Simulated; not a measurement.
# ZrNH₃+ (quartet): SPW92, PBE, r2SCAN, B97M-V, PBE0, B3LYP over vertical gaps between states and displaced geometries, def2-SVP, part 2 of 3

The steps go on from the part before.

**13. r2SCAN, displaced geometry v1**

Input file in.yaml:

```yaml
crystal:
  periodic: [false, false, false]
  atoms:
    - {symbol: Zr, position_ang: [-0.370497, 0.004511, 0.004878]}
    - {symbol: N, position_ang: [1.920670, -0.027725, -0.018665]}
    - {symbol: H, position_ang: [2.356613, -0.912810, -0.059027]}
    - {symbol: H, position_ang: [2.268153, 0.440579, 0.779677]}
    - {symbol: H, position_ang: [2.216899, 0.449226, -0.902769]}
basis:
  gaussian: {orbitals: def2-SVP}
total_charge: 1
magnetization: {spin_polarized: true, initial_magnetization: 3}
hamiltonian: {xc: {name: r2SCAN}}
```

Started as:

```sh
$ dft run in.yaml --threads 1 --pin off --events-out ev --progress --plain --max-ram 2393MiB
```

Standard output (excerpt; [...] marks lines left out):

```text
Functional definition: r2SCAN
  name "r2SCAN"
  cite "Furness, Kaplan, Ning, Perdew & Sun, J. Phys. Chem. Lett. 11, 8208 (2020) doi:10.1021/acs.jpclett.0c02405"
  cite "Furness, Kaplan, Ning, Perdew & Sun, J. Phys. Chem. Lett. 11, 9248 (2020) doi:10.1021/acs.jpclett.0c03077"
  parent r2scan
[...]
624 factors; their error is unknown
[...]
mean field -2809.08450886 eV, -103.2319516346 hartree, gradient 4.3e-6 eV, S^2 3.753417; 10 other end points of the search recorded, 0 dependent functions left out
reference -2809.08453247 eV, -103.2319525023 hartree; 12, 9 occupied and 48, 51 virtual orbitals, 624 factors
Total energy: -2809.08453247 eV, -103.2319525023 hartree
```

It took 36 s on 1 thread of Arm Neoverse V2, shared host.

From the report: ⟨S²⟩ of the determinant 3.753 (pure quartet: 3.75).

From charge 1, quartet: +10.8 kJ/mol.

**14. r2SCAN, displaced geometry v2**

Input file in.yaml:

```yaml
crystal:
  periodic: [false, false, false]
  atoms:
    - {symbol: Zr, position_ang: [-0.348387, 0.003405, 0.001032]}
    - {symbol: N, position_ang: [1.778738, -0.004314, 0.000236]}
    - {symbol: H, position_ang: [2.243338, -0.981133, -0.005693]}
    - {symbol: H, position_ang: [2.340763, 0.379800, 0.821423]}
    - {symbol: H, position_ang: [2.228836, 0.353134, -0.912418]}
basis:
  gaussian: {orbitals: def2-SVP}
total_charge: 1
magnetization: {spin_polarized: true, initial_magnetization: 3}
hamiltonian: {xc: {name: r2SCAN}}
```

The command is unchanged.

Standard output (excerpt; [...] marks lines left out):

```text
Functional definition: r2SCAN
  name "r2SCAN"
  cite "Furness, Kaplan, Ning, Perdew & Sun, J. Phys. Chem. Lett. 11, 8208 (2020) doi:10.1021/acs.jpclett.0c02405"
  cite "Furness, Kaplan, Ning, Perdew & Sun, J. Phys. Chem. Lett. 11, 9248 (2020) doi:10.1021/acs.jpclett.0c03077"
  parent r2scan
[...]
624 factors; their error is unknown
[...]
mean field -2808.86655428 eV, -103.2239419518 hartree, gradient 6.7e-6 eV, S^2 3.753131; 10 other end points of the search recorded, 0 dependent functions left out
reference -2808.86657864 eV, -103.2239428468 hartree; 12, 9 occupied and 48, 51 virtual orbitals, 624 factors
Total energy: -2808.86657864 eV, -103.2239428468 hartree
```

It took 30 s on 1 thread of Arm Neoverse V2, shared host.

From the report: ⟨S²⟩ of the determinant 3.753 (pure quartet: 3.75).

From charge 1, quartet: +31.8 kJ/mol.

**15. B97M-V, charge 1, quartet**

Input file in.yaml:

```yaml
crystal:
  periodic: [false, false, false]
  atoms:
    - {symbol: Zr, position_ang: [-0.371597, 0.002609, 0.002009]}
    - {symbol: N, position_ang: [1.920403, -0.013484, -0.010381]}
    - {symbol: H, position_ang: [2.308382, -0.957879, -0.008130]}
    - {symbol: H, position_ang: [2.322699, 0.458324, 0.800772]}
    - {symbol: H, position_ang: [2.313830, 0.450791, -0.830185]}
basis:
  gaussian: {orbitals: def2-SVP}
total_charge: 1
magnetization: {spin_polarized: true, initial_magnetization: 3}
hamiltonian: {xc: {name: B97M-V}}
```

Same command.

Standard output (excerpt; [...] marks lines left out):

```text
Functional definition: B97M-V
  name "B97M-V"
  cite "Mardirossian & Head-Gordon, J. Chem. Phys. 142, 074111 (2015) doi:10.1063/1.4907719"
  cite "Becke, J. Chem. Phys. 107, 8554 (1997) doi:10.1063/1.475007"
  cite "Vydrov & Van Voorhis, J. Chem. Phys. 133, 244103 (2010) doi:10.1063/1.3521275"
  # Of w^i u^j: cxij and so on, Table III.
[...]
  gx(w, u) = cx00 + cx01*u + cx02*u^2 + (cx10 + cx11*u)*w
[...]
  gos(w, u) = cos00 + cos01*u + cos03*u^3 + cos10*w + cos32*w^3*u^2
[...]
      + integral(e_c_pw_mod_opposite_spin*gos(b97_w_opposite, b97_u_opposite)) + vv10(b, c)
624 factors; their error is unknown
[...]
mean field -2809.39480633 eV, -103.2433548565 hartree, gradient 1.5e-6 eV, S^2 3.752852; 10 other end points of the search recorded, 0 dependent functions left out
reference -2809.39488949 eV, -103.2433579124 hartree; 12, 9 occupied and 48, 51 virtual orbitals, 624 factors
Total energy: -2809.39488949 eV, -103.2433579124 hartree
```

It took 2.5 min on 1 thread of Arm Neoverse V2, shared host; peak memory 0.31 GiB.

From the report: ⟨S²⟩ of the determinant 3.753 (pure quartet: 3.75).

**16. B97M-V, displaced geometry v2**

Input file in.yaml:

```yaml
crystal:
  periodic: [false, false, false]
  atoms:
    - {symbol: Zr, position_ang: [-0.348387, 0.003405, 0.001032]}
    - {symbol: N, position_ang: [1.778738, -0.004314, 0.000236]}
    - {symbol: H, position_ang: [2.243338, -0.981133, -0.005693]}
    - {symbol: H, position_ang: [2.340763, 0.379800, 0.821423]}
    - {symbol: H, position_ang: [2.228836, 0.353134, -0.912418]}
basis:
  gaussian: {orbitals: def2-SVP}
total_charge: 1
magnetization: {spin_polarized: true, initial_magnetization: 3}
hamiltonian: {xc: {name: B97M-V}}
```

Same command.

Standard output (excerpt; [...] marks lines left out):

```text
Functional definition: B97M-V
  name "B97M-V"
  cite "Mardirossian & Head-Gordon, J. Chem. Phys. 142, 074111 (2015) doi:10.1063/1.4907719"
  cite "Becke, J. Chem. Phys. 107, 8554 (1997) doi:10.1063/1.475007"
  cite "Vydrov & Van Voorhis, J. Chem. Phys. 133, 244103 (2010) doi:10.1063/1.3521275"
  # Of w^i u^j: cxij and so on, Table III.
[...]
  gx(w, u) = cx00 + cx01*u + cx02*u^2 + (cx10 + cx11*u)*w
[...]
  gos(w, u) = cos00 + cos01*u + cos03*u^3 + cos10*w + cos32*w^3*u^2
[...]
      + integral(e_c_pw_mod_opposite_spin*gos(b97_w_opposite, b97_u_opposite)) + vv10(b, c)
624 factors; their error is unknown
[...]
mean field -2809.00363841 eV, -103.2289797005 hartree, gradient 5.0e-6 eV, S^2 3.752686; 10 other end points of the search recorded, 0 dependent functions left out
reference -2809.00372337 eV, -103.2289828229 hartree; 12, 9 occupied and 48, 51 virtual orbitals, 624 factors
Total energy: -2809.00372337 eV, -103.2289828229 hartree
```

Run time: 66 s. Hardware: 1 thread of Arm Neoverse V2, shared host; peak memory 0.29 GiB.

From the report: ⟨S²⟩ of the determinant 3.753 (pure quartet: 3.75).

From charge 1, quartet: +37.7 kJ/mol.

**17. PBE0, charge 1, quartet**

Input file in.yaml:

```yaml
crystal:
  periodic: [false, false, false]
  atoms:
    - {symbol: Zr, position_ang: [-0.371597, 0.002609, 0.002009]}
    - {symbol: N, position_ang: [1.920403, -0.013484, -0.010381]}
    - {symbol: H, position_ang: [2.308382, -0.957879, -0.008130]}
    - {symbol: H, position_ang: [2.322699, 0.458324, 0.800772]}
    - {symbol: H, position_ang: [2.313830, 0.450791, -0.830185]}
basis:
  gaussian: {orbitals: def2-SVP}
total_charge: 1
magnetization: {spin_polarized: true, initial_magnetization: 3}
hamiltonian: {xc: {name: PBE0}}
output: {orbitals: {seedname: orbitals}}
```

Launched as before.

Standard output (excerpt; [...] marks lines left out):

```text
Functional definition: PBE0
  name "PBE0"
  cite "Adamo & Barone, J. Chem. Phys. 110, 6158 (1999) doi:10.1063/1.478522"
  cite "Perdew, Burke & Ernzerhof, Phys. Rev. Lett. 77, 3865 (1996) doi:10.1103/PhysRevLett.77.3865"
  parent pbe
[...]
699 factors; their error is unknown
[...]
mean field -2807.38657993 eV, -103.1695538974 hartree, gradient 8.2e-6 eV, S^2 3.752154; 5 other end points of the search recorded, 0 dependent functions left out
reference -2807.38662149 eV, -103.1695554247 hartree; 12, 9 occupied and 48, 51 virtual orbitals, 699 factors
Total energy: -2807.38662149 eV, -103.1695554247 hartree
```

Wall time 8 s (1 thread of Arm Neoverse V2, shared host).

From the report: ⟨S²⟩ of the determinant 3.752 (pure quartet: 3.75).

Orbitals, density, ELF and potential are computed afterwards from the orbital file.

Frontier orbitals at PBE0/def2-SVP (alpha spin), with the share of their density that lies nearest to each atom:

```csv
orbital,energy (eV),lies on
HOMO,-9.70,Zr1 91 %
LUMO,-6.63,Zr1 92 %
```

ELF in a plane through or near 3 of the atoms.

Ten even steps from '0' (0.00) to '9' (0.99):
```
0000000000000000000000000000
0000000000000000000000000000
0000000011100000000000000000
0000000234420000000000000000
0000001245520000000000000000
0000000245420000000000000000
0000000145311011000000000000
0000001577213445420000000000
0000025788226767640000000000
0000078018328725741000000000
0000078127328735741000000000
0000168876116889973000000000
0011257642003799995100000000
0046666310000589997100000000
0057876410000279994000000000
0026777421000015530000000000
0002565321000000000000000000
0000011100000000000000000000
0000000000000000000000000000
0000000000000000000000000000
```
The map spans 9.3 Å across and 7.1 Å up, centred on the molecule. Atoms in the plane (x, y in Å): Zr1 (-2.1, 0.0), N2 (0.2, 0.0), H3 (0.6, -0.9).

On the surface of density 0.002 e/bohr³ the electrostatic potential runs from 5.05 to 10.33 V.

The spin density lies nearest to Zr1 93 %.

**18. PBE0, charge 1, doublet**

in.yaml, as its differences from that of step 17:

```diff
@@ -11,3 +11,3 @@
 total_charge: 1
-magnetization: {spin_polarized: true, initial_magnetization: 3}
+magnetization: {spin_polarized: true, initial_magnetization: 1}
 hamiltonian: {xc: {name: PBE0}}
```

The command is unchanged.

Standard output (excerpt; [...] marks lines left out):

```text
Functional definition: PBE0
  name "PBE0"
  cite "Adamo & Barone, J. Chem. Phys. 110, 6158 (1999) doi:10.1063/1.478522"
  cite "Perdew, Burke & Ernzerhof, Phys. Rev. Lett. 77, 3865 (1996) doi:10.1103/PhysRevLett.77.3865"
  parent pbe
[...]
699 factors; their error is unknown
[...]
mean field -2806.99157991 eV, -103.1550379146 hartree, gradient 1.9e-6 eV, S^2 1.687466; 12 other end points of the search recorded, 0 dependent functions left out
reference -2806.99161605 eV, -103.1550392425 hartree; 11, 10 occupied and 49, 50 virtual orbitals, 699 factors
Total energy: -2806.99161605 eV, -103.1550392425 hartree
```

It took 20 s on 1 thread of Arm Neoverse V2, shared host.

From the report: ⟨S²⟩ of the determinant 1.687 (pure doublet: 0.75). The determinant of PBE0 (⟨S²⟩ 1.69) is far from a pure spin state, so its energy mixes those of several spin states; that is harmless only where they are near-degenerate.

From charge 1, quartet: +38.1 kJ/mol.

**19. PBE0, charge 1, sextet**

in.yaml, as its differences from that of step 18:

```diff
@@ -11,4 +11,4 @@
 total_charge: 1
-magnetization: {spin_polarized: true, initial_magnetization: 1}
+magnetization: {spin_polarized: true, initial_magnetization: 5}
 hamiltonian: {xc: {name: PBE0}}
-output: {orbitals: {seedname: orbitals}}
+output: {forces: true, orbitals: {seedname: orbitals}}
```

Launched as before.

Standard output:

```text
Functional definition: PBE0
  name "PBE0"
  cite "Adamo & Barone, J. Chem. Phys. 110, 6158 (1999) doi:10.1063/1.478522"
  cite "Perdew, Burke & Ernzerhof, Phys. Rev. Lett. 77, 3865 (1996) doi:10.1103/PhysRevLett.77.3865"
  parent pbe
  parameter a = 0.25
  parameter kappa = 0.804
  parameter beta = 0.06672455060314922
  exchange = (1 - a)*pbe_x(kappa = kappa, mu = beta*pi^2/3) + a*exact_x
  correlation = pbe_c(beta = beta)
632 factors; integrals over basis functions are off by at most 9.7e-4 eV
mean field evaluation 1: about -2794.0803 eV, gradient 3.5e1 eV
mean field evaluation 2: about -2794.0694 eV, gradient 3.5e1 eV
mean field evaluation 4: about -2799.4274 eV, gradient 9.4e-1 eV
mean field evaluation 8: about -2799.5511 eV, gradient 5.3e-2 eV
mean field evaluation 16: about -2799.5512 eV, gradient 1.2e-3 eV
mean field evaluation 32: about -2799.5512 eV, gradient 1.5e-5 eV
mean field evaluation 64: about -2799.5511 eV, gradient 1.0e-1 eV
mean field -2799.55119558 eV, -102.8816088338 hartree, gradient 2.8e-10 eV, S^2 8.752992; 3 other end points of the search recorded, 0 dependent functions left out
the calculation of the forces begins
reference -2799.55124486 eV, -102.8816106448 hartree; 13, 8 occupied and 47, 52 virtual orbitals, 632 factors
Total energy: -2799.55124486 eV, -102.8816106448 hartree
Atom 0 at    -0.371597     0.002609     0.002009 Å, force    -2.521535     0.031238     0.013568 eV/Å
Atom 1 at     1.920403    -0.013484    -0.010381 Å, force     5.023525    -0.119347    -0.026768 eV/Å
Atom 2 at     2.308382    -0.957879    -0.008130 Å, force    -0.844532    -1.798669     0.012900 eV/Å
Atom 3 at     2.322699     0.458324     0.800772 Å, force    -0.820111     0.950709     1.585009 eV/Å
Atom 4 at     2.313830     0.450791    -0.830185 Å, force    -0.837348     0.936070    -1.584709 eV/Å
Dipole moment:     1.466479    -0.014901    -0.007906 e Å
```

It took 62 s on 1 thread of Arm Neoverse V2, shared host.

From the report: ⟨S²⟩ of the determinant 8.753 (pure sextet: 8.75).

From charge 1, quartet: +756.0 kJ/mol.

Orbitals, density, ELF and potential are computed afterwards from the orbital file.

Frontier orbitals at PBE0/def2-SVP (alpha spin), with the share of their density that lies nearest to each atom:

```csv
orbital,energy (eV),lies on
HOMO,-8.53,Zr1 96 %
LUMO,-5.70,"Zr1 26 %; H3, H4, H5 about 22 % each; N2 8 %"
```

ELF in a plane through or near 3 of the atoms.

Values, 10 rows by 14 columns:
```
0.00 0.00 0.00 0.00 0.01 0.01 0.01 0.00 0.00 0.00 0.00 0.00 0.00 0.00
0.00 0.00 0.00 0.01 0.02 0.07 0.07 0.01 0.00 0.00 0.00 0.00 0.00 0.00
0.00 0.03 0.06 0.02 0.04 0.24 0.17 0.02 0.00 0.00 0.00 0.00 0.00 0.00
0.01 0.09 0.13 0.06 0.04 0.26 0.11 0.09 0.06 0.00 0.00 0.00 0.00 0.00
0.00 0.01 0.07 0.75 0.73 0.32 0.23 0.73 0.57 0.02 0.00 0.00 0.00 0.00
0.00 0.00 0.03 0.77 0.22 0.31 0.41 0.41 0.55 0.02 0.00 0.00 0.00 0.00
0.00 0.04 0.11 0.45 0.38 0.25 0.12 0.94 0.98 0.31 0.00 0.00 0.00 0.00
0.00 0.09 0.14 0.04 0.02 0.19 0.05 0.46 0.81 0.07 0.00 0.00 0.00 0.00
0.00 0.01 0.03 0.02 0.03 0.15 0.08 0.00 0.01 0.00 0.00 0.00 0.00 0.00
0.00 0.00 0.00 0.00 0.01 0.02 0.01 0.00 0.00 0.00 0.00 0.00 0.00 0.00
```
The map spans 9.3 Å across and 7.1 Å up, centred on the molecule. Atoms in the plane (x, y in Å): Zr1 (-2.1, 0.0), N2 (0.2, 0.0), H3 (0.6, -0.9).

On the surface of density 0.002 e/bohr³ the electrostatic potential runs from 4.33 to 8.80 V.

The spin density lies nearest to Zr1 68 %; N2 20 %.

**20. PBE0, displaced geometry v1**

Input file in.yaml:

```yaml
crystal:
  periodic: [false, false, false]
  atoms:
    - {symbol: Zr, position_ang: [-0.370497, 0.004511, 0.004878]}
    - {symbol: N, position_ang: [1.920670, -0.027725, -0.018665]}
    - {symbol: H, position_ang: [2.356613, -0.912810, -0.059027]}
    - {symbol: H, position_ang: [2.268153, 0.440579, 0.779677]}
    - {symbol: H, position_ang: [2.216899, 0.449226, -0.902769]}
basis:
  gaussian: {orbitals: def2-SVP}
total_charge: 1
magnetization: {spin_polarized: true, initial_magnetization: 3}
hamiltonian: {xc: {name: PBE0}}
output: {orbitals: {seedname: orbitals}}
```

The command is unchanged.

Standard output (excerpt; [...] marks lines left out):

```text
Functional definition: PBE0
  name "PBE0"
  cite "Adamo & Barone, J. Chem. Phys. 110, 6158 (1999) doi:10.1063/1.478522"
  cite "Perdew, Burke & Ernzerhof, Phys. Rev. Lett. 77, 3865 (1996) doi:10.1103/PhysRevLett.77.3865"
  parent pbe
[...]
699 factors; their error is unknown
[...]
mean field -2807.27639790 eV, -103.1655047825 hartree, gradient 7.4e-6 eV, S^2 3.752191; 6 other end points of the search recorded, 0 dependent functions left out
reference -2807.27643973 eV, -103.1655063197 hartree; 12, 9 occupied and 48, 51 virtual orbitals, 699 factors
Total energy: -2807.27643973 eV, -103.1655063197 hartree
```

Run time: 11 s. Hardware: 1 thread of Arm Neoverse V2, shared host.

From the report: ⟨S²⟩ of the determinant 3.752 (pure quartet: 3.75).

From charge 1, quartet: +10.6 kJ/mol.

Orbitals, density, ELF and potential are computed afterwards from the orbital file.

Frontier orbitals at PBE0/def2-SVP (alpha spin), with the share of their density that lies nearest to each atom:

```csv
orbital,energy (eV),lies on
HOMO,-9.73,Zr1 90 %
LUMO,-6.65,Zr1 92 %
```

ELF in a plane through or near 2 of the atoms.

Values, 10 rows by 14 columns:
```
0.00 0.00 0.00 0.00 0.00 0.00 0.00 0.00 0.00 0.00 0.00 0.00 0.00 0.00
0.00 0.00 0.00 0.00 0.00 0.00 0.00 0.00 0.04 0.12 0.12 0.06 0.01 0.00
0.00 0.00 0.00 0.00 0.00 0.03 0.06 0.01 0.10 0.33 0.31 0.27 0.12 0.01
0.00 0.00 0.00 0.00 0.02 0.45 0.68 0.25 0.08 0.25 0.24 0.15 0.09 0.01
0.00 0.00 0.00 0.00 0.05 0.52 0.78 0.80 0.20 0.83 0.81 0.48 0.01 0.00
0.00 0.00 0.00 0.00 0.06 0.52 0.58 0.78 0.22 0.81 0.20 0.68 0.00 0.00
0.00 0.00 0.00 0.00 0.04 0.68 0.91 0.58 0.07 0.34 0.51 0.26 0.07 0.01
0.00 0.00 0.00 0.00 0.00 0.50 0.69 0.06 0.05 0.23 0.31 0.40 0.28 0.01
0.00 0.00 0.00 0.00 0.00 0.00 0.00 0.00 0.06 0.22 0.27 0.24 0.06 0.00
0.00 0.00 0.00 0.00 0.00 0.00 0.00 0.00 0.00 0.01 0.01 0.01 0.00 0.00
```
The map spans 9.3 Å across and 7.0 Å up, centred on the molecule. Atoms in the plane (x, y in Å): Zr1 (2.0, 0.0), N2 (-0.2, 0.0).

On the surface of density 0.002 e/bohr³ the electrostatic potential runs from 5.05 to 10.18 V.

The spin density lies nearest to Zr1 93 %.

(Continued in part 3 of 3.)
